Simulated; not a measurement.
**Pb: response to strain**

Aim: deform Pb (equal xy, yz and zx engineering shear strains of -3 %) and compute stress, forces and field gradients with LAPW, PAW and all-electron datasets made for the crystal.

Program: an electronic-structure code. Level of theory: DFT PBEsol, scalar-relativistic. These are calculated values, not measurements.

## Step 1: Starting point

The structure is hexagonal, space group P6_3/mmc (No. 194). Conventional cell: a = 3.480 Å, b = 3.480 Å, c = 5.590 Å, α = 90.00°, β = 90.00°, γ = 120.00°. Pb (site symmetry -6m2) is surrounded by 12 Pb at 3.44 to 3.48 Å.

Structure file:

```
CELL_PARAMETERS angstrom
3.48000 0.00000 0.00000
-1.74000 3.01377 0.00000
0.00000 0.00000 5.59000
ATOMIC_POSITIONS crystal
Pb 0.33333 0.66667 0.25000
Pb 0.66667 0.33333 0.75000
```

Atoms are numbered in the order of the input: Pb1, Pb2.

## Step 2: The deformed structure

Space group P6_3/mmc before, P-1 after.

## Step 3: All-electron LAPW

input.yaml reads:

```yaml
crystal:
  lattice:
    - [3.4800006906, -0.0522000104, -0.0522000104]
    - [-1.7852068804, 3.0398690084, -0.0191065299]
    - [-0.08385, -0.08385, 5.59]
  atoms:
    - { symbol: Pb, position: [0.3333333333, 0.6666666667, 0.25] }
    - { symbol: Pb, position: [0.6666666667, 0.3333333333, 0.75] }
kpoints:
  mp_grid: { grid: [12, 12, 7] }
  band_path:
    path:
      - [0.0, 0.0, 0.0]
      - [0.0, 0.0, 0.5]
      - [-0.5, 0.5, 0.0]
      - [0.0, 0.0, 0.0]
      - [0.0, -0.5, 0.0]
      - [-0.5, 0.0, 0.5]
      - [0.0, 0.0, 0.0]
      - [-0.5, 0.0, 0.0]
      - [0.0, -0.5, 0.5]
    npoints: 5
scf:
  occupations: { method: fermi_dirac, width: 0.05 }
hamiltonian:
  xc: pbesol
  pseudopotentials: { kind: all_electron, lapw: { basis_error: 0.0005 } }
output:
  forces: true
  stress: true
  eigenvalues: true
```

Launch:

```console
$ dft run input.yaml --threads 1 --pin off --max-ram 3072MiB --backend cpu --events-out ev --progress --plain --runs-dir out
```

What it wrote, cut to the lines that bear on the results:

```text
LAPW: plane waves up to 6.970 Å⁻¹, error target 5.0e-4 eV per atom; small_component_spin mean_spin; Pb in spheres of 1.680 Å, 36 of its electrons in bands, Dirac shells []
[...]
Pseudopotentials: kind: all_electron
Pseudopotential: Pb, LAPW, valence charge 36, Koelling and Harmon's equation, gaussian nucleus
Functional definition: PBEsol
[...]
Crystal: 2 atoms, lattice volume = 58.587 Å³
Basis set: ecut = 185.08813879900953 eV, 319 PW (Γ), exchange–correlation at level 2
Bands: 44, of which v1, the nominal top of the filled ones, is band 36 counted from 1 (35 counted from 0)
Symmetry: 2 space group operations
Space group: P-1 (ITA 2), of the structure as read, at distance tolerance 3.9e-5 Å
k-points: 506 of 1008
[...]
SCF iter   1: F=—  HF=-1135830.312721 eV  |F-HF|=—  |Δ(HF+E_count)|=         —  Δρ=4.13e-3  dr2=8.15e-3  ethr=1.12e-5  ⟨swp⟩=3.7  Hψ=145956  notcnv=0
[...]
SCF iter   6: F=-1135830.280873 eV  HF=-1135830.280873 eV  |F-HF|=3.38e-8  |Δ(HF+E_count)|=   2.82e-6  Δρ=1.00e-5  dr2=5.11e-8  ethr=4.39e-9  ⟨swp⟩=2.0  Hψ=65407  notcnv=0
[...]
NSCF: frozen V_eff on 41 k-points
SCF converged after 6 iterations
Free energy (F): -1135830.280873 eV
[...]
E sigma→0 (E₀):  -1135830.275340 eV
Entropy (-TS):   -0.011066 eV (-5.533 meV/atom)
Fermi energy:    16.136335 eV
[...]
--- Forces (eV/Å), atoms counted from 1 ---
  atom   1  Pb     0.01976420    -0.00077630     0.00504423
  atom   2  Pb    -0.01976420     0.00077630    -0.00504423
[...]
--- Stress (GPa, compression-positive) ---
        0.742864       0.281973       0.308562
        0.281973       0.889807       0.328390
        0.308562       0.328390       1.492359
  P = ⅓ Tr σ = 1.0417 GPa (10.417 kbar)
--- Band table (eV; the first three rows and the last of 506) ---
[...]
```

It took 2.4 min on 1 thread of Arm Neoverse V2, shared host; peak memory 1.5 GiB.

Read from it: pressure 1.04 GPa; no gap; largest force 0.020 eV/Å.

## Step 4: PAW on the default files

input.yaml reads:

```yaml
crystal:
  lattice:
    - [3.4800006906, -0.0522000104, -0.0522000104]
    - [-1.7852068804, 3.0398690084, -0.0191065299]
    - [-0.08385, -0.08385, 5.59]
  atoms:
    - { symbol: Pb, position: [0.3333333333, 0.6666666667, 0.25] }
    - { symbol: Pb, position: [0.6666666667, 0.3333333333, 0.75] }
kpoints:
  mp_grid: { grid: [12, 12, 7] }
scf:
  occupations: { method: fermi_dirac, width: 0.05 }
hamiltonian:
  xc: pbesol
  pseudopotentials: { kind: paw }
output:
  forces: true
  stress: true
  eigenvalues: true
  efg: { contact_densities: true }
```

Launch:

```console
$ dft run input.yaml --threads 1 --pin off --max-ram 3072MiB --backend cpu --events-out ev --progress --plain --runs-dir out
```

What it wrote, cut to the lines that bear on the results:

```text
Pb: output.efg is read without spin–orbit coupling, which moves field gradients at and beside such atoms by some per cent and up to a factor of two; PAW files take it under magnetization.noncollinear and magnetization.spin_orbit
[...]
Pseudopotentials: kind: paw
Pseudopotential: Pb, paw, valence charge 14, recommended cutoff 420 eV (normal)
Functional definition: PBEsol
[...]
Crystal: 2 atoms, lattice volume = 58.587 Å³
Basis set: ecut = 420 eV, 1133 PW (Γ), exchange–correlation on 48×48×80 points (8 copies of the dense FFT grid, shifted against one another)
Bands: 18, of which v1, the nominal top of the filled ones, is band 14 counted from 1 (13 counted from 0)
Symmetry: 2 space group operations
Space group: P-1 (ITA 2), of the structure as read, at distance tolerance 3.9e-5 Å
k-points: 506 of 1008
[...]
  atom   1  Pb     0.01976454    -0.00077492     0.00501605
  atom   2  Pb    -0.01976454     0.00077492    -0.00501605
[...]
--- Stress (GPa, compression-positive) ---
        0.733688       0.282118       0.308424
        0.282118       0.879911       0.328135
        0.308424       0.328135       1.489085
  P = ⅓ Tr σ = 1.0342 GPa (10.342 kbar)
--- PAW observables at the nuclei: V_zz in 10²¹ V/m², potentials from the cell's mean, atoms counted from 1 ---
  atom   1  Pb V_zz =    -3.910060   η = 0.1544   by run symmetry: allowed
            electrostatic potential = -17482.654846 V   contact ρ = 16511724.195698 e/Å³
  atom   2  Pb V_zz =    -3.910060   η = 0.1544   by run symmetry: allowed
            electrostatic potential = -17482.654846 V   contact ρ = 16511724.195698 e/Å³
--- Band table (eV; the first three rows and the last of 506) ---
  k-point 0: bands = ["-5.7762", "-5.7345", "-5.7278", "-5.6999", "-5.6796", "-5.6585", "-5.6449", "-5.6323", "-5.4488", "-5.4380", "-0.7024", "3.2991", "6.9491", "16.6516", "17.0579", "18.5104", "18.9230", "19.4604"]
[...]
```

Wall time 22 s (1 thread of Arm Neoverse V2, shared host); peak memory 0.68 GiB.

Result: pressure 1.03 GPa; no gap; largest force 0.020 eV/Å; Vzz Pb1 -3.91 (η = 0.15) (10²¹ V/m²).

## Step 5: All-electron PAW on datasets made for the crystal

input.yaml: that of step 4 with these lines changed.

```diff
@@ -14,3 +14,3 @@
   xc: pbesol
-  pseudopotentials: { kind: paw }
+  pseudopotentials: { kind: all_electron, datasets: crystal }
 output:
```

Launch:

```console
$ dft run input.yaml --threads 1 --pin off --max-ram 3072MiB --backend cpu --events-out ev --progress --plain --runs-dir out
```

What it wrote, cut to the lines that bear on the results:

```text
[...]
band count auto-derived: 20 (N_el = 28.0; filled up to band 14; 18 by the electrons, moments and atoms)
Pb: output.efg is read without spin–orbit coupling, which moves field gradients at and beside such atoms by some per cent and up to a factor of two; PAW files take it under magnetization.noncollinear and magnetization.spin_orbit
[...]
Pseudopotentials: kind: all_electron
Pseudopotential: Pb, paw, valence charge 14, recommended cutoff 260 eV (normal), Koelling and Harmon's equation, gaussian nucleus
Functional definition: PBEsol
[...]
Crystal: 2 atoms, lattice volume = 58.587 Å³
Basis set: ecut = 260 eV, 567 PW (Γ), exchange–correlation on 40×40×60 points (8 copies of the dense FFT grid, shifted against one another)
Bands: 20, of which v1, the nominal top of the filled ones, is band 14 counted from 1 (13 counted from 0)
Symmetry: 2 space group operations
[...]
  atom   1  Pb     0.01976189    -0.00077674     0.00502434
  atom   2  Pb    -0.01976189     0.00077674    -0.00502434
[...]
--- Stress (GPa, compression-positive) ---
        0.743149       0.281982       0.308505
        0.281982       0.890080       0.328346
        0.308505       0.328346       1.492720
  P = ⅓ Tr σ = 1.0420 GPa (10.420 kbar)
--- PAW observables at the nuclei: V_zz in 10²¹ V/m², potentials from the cell's mean, atoms counted from 1 ---
  atom   1  Pb V_zz =    -3.945658   η = 0.1558   by run symmetry: allowed
            electrostatic potential = -17479.531817 V   contact ρ = 16500249.014106 e/Å³
  atom   2  Pb V_zz =    -3.945658   η = 0.1558   by run symmetry: allowed
            electrostatic potential = -17479.531817 V   contact ρ = 16500249.014106 e/Å³
--- Band table (eV; the first three rows and the last of 506) ---
  k-point 0: bands = ["-0.9158", "-0.8742", "-0.8672", "-0.8394", "-0.8191", "-0.7978", "-0.7846", "-0.7719", "-0.5885", "-0.5778", "4.1614", "8.1628", "11.8123", "21.5148", "21.9212", "23.3739", "23.7864", "24.3234"]
[...]
```

Wall time 58 s (1 thread of Arm Neoverse V2, shared host); peak memory 1.3 GiB.

In short: pressure 1.04 GPa; no gap; largest force 0.020 eV/Å; Vzz Pb1 -3.95 (η = 0.16) (10²¹ V/m²).

## Step 6: Stress and forces compared

Stress (GPa, compression positive):

```tsv
method	xx	yy	zz	yz	xz	xy
LAPW	0.74	0.89	1.49	0.33	0.31	0.28
PAW	0.73	0.88	1.49	0.33	0.31	0.28
crystal datasets	0.74	0.89	1.49	0.33	0.31	0.28
```

Forces (eV/Å):

```tsv
atom	LAPW x	LAPW y	LAPW z	PAW x	PAW y	PAW z	crystal datasets x	crystal datasets y	crystal datasets z
Pb1	0.020	-0.001	0.005	0.020	-0.001	0.005	0.020	-0.001	0.005
Pb2	-0.020	0.001	-0.005	-0.020	0.001	-0.005	-0.020	0.001	-0.005
```

```
          method  pressure (GPa)  largest force (eV/Å)  Vzz Pb1 (10²¹ V/m²)  SCF cycles, all passes
            LAPW            1.04                 0.020                    –                       6
             PAW            1.03                 0.020                -3.91                       7
crystal datasets            1.04                 0.020                -3.95                       8
```

## Step 7: Outcome

| quantity | value |
| --- | --- |
| pressure | LAPW 1.04, PAW 1.03, crystal datasets 1.04 GPa |
| largest shear or deviatoric stress (LAPW) | 0.45 GPa |

**Reading.** The largest part of the stress beyond the pressure is 0.45 GPa in size, in the zz component; the atoms are carried along and not relaxed. No run of the undeformed cell stands beside it, so the pressure holds what the given cell had before the change. PAW: stress within 0.01 GPa of LAPW, forces within 1 meV/Å. Crystal datasets: stress within 0.01 GPa of LAPW, forces within 1 meV/Å. Spin-orbit coupling is left out, though the cell holds Pb; in elements this heavy it can shift bands and gaps by tenths of an eV.
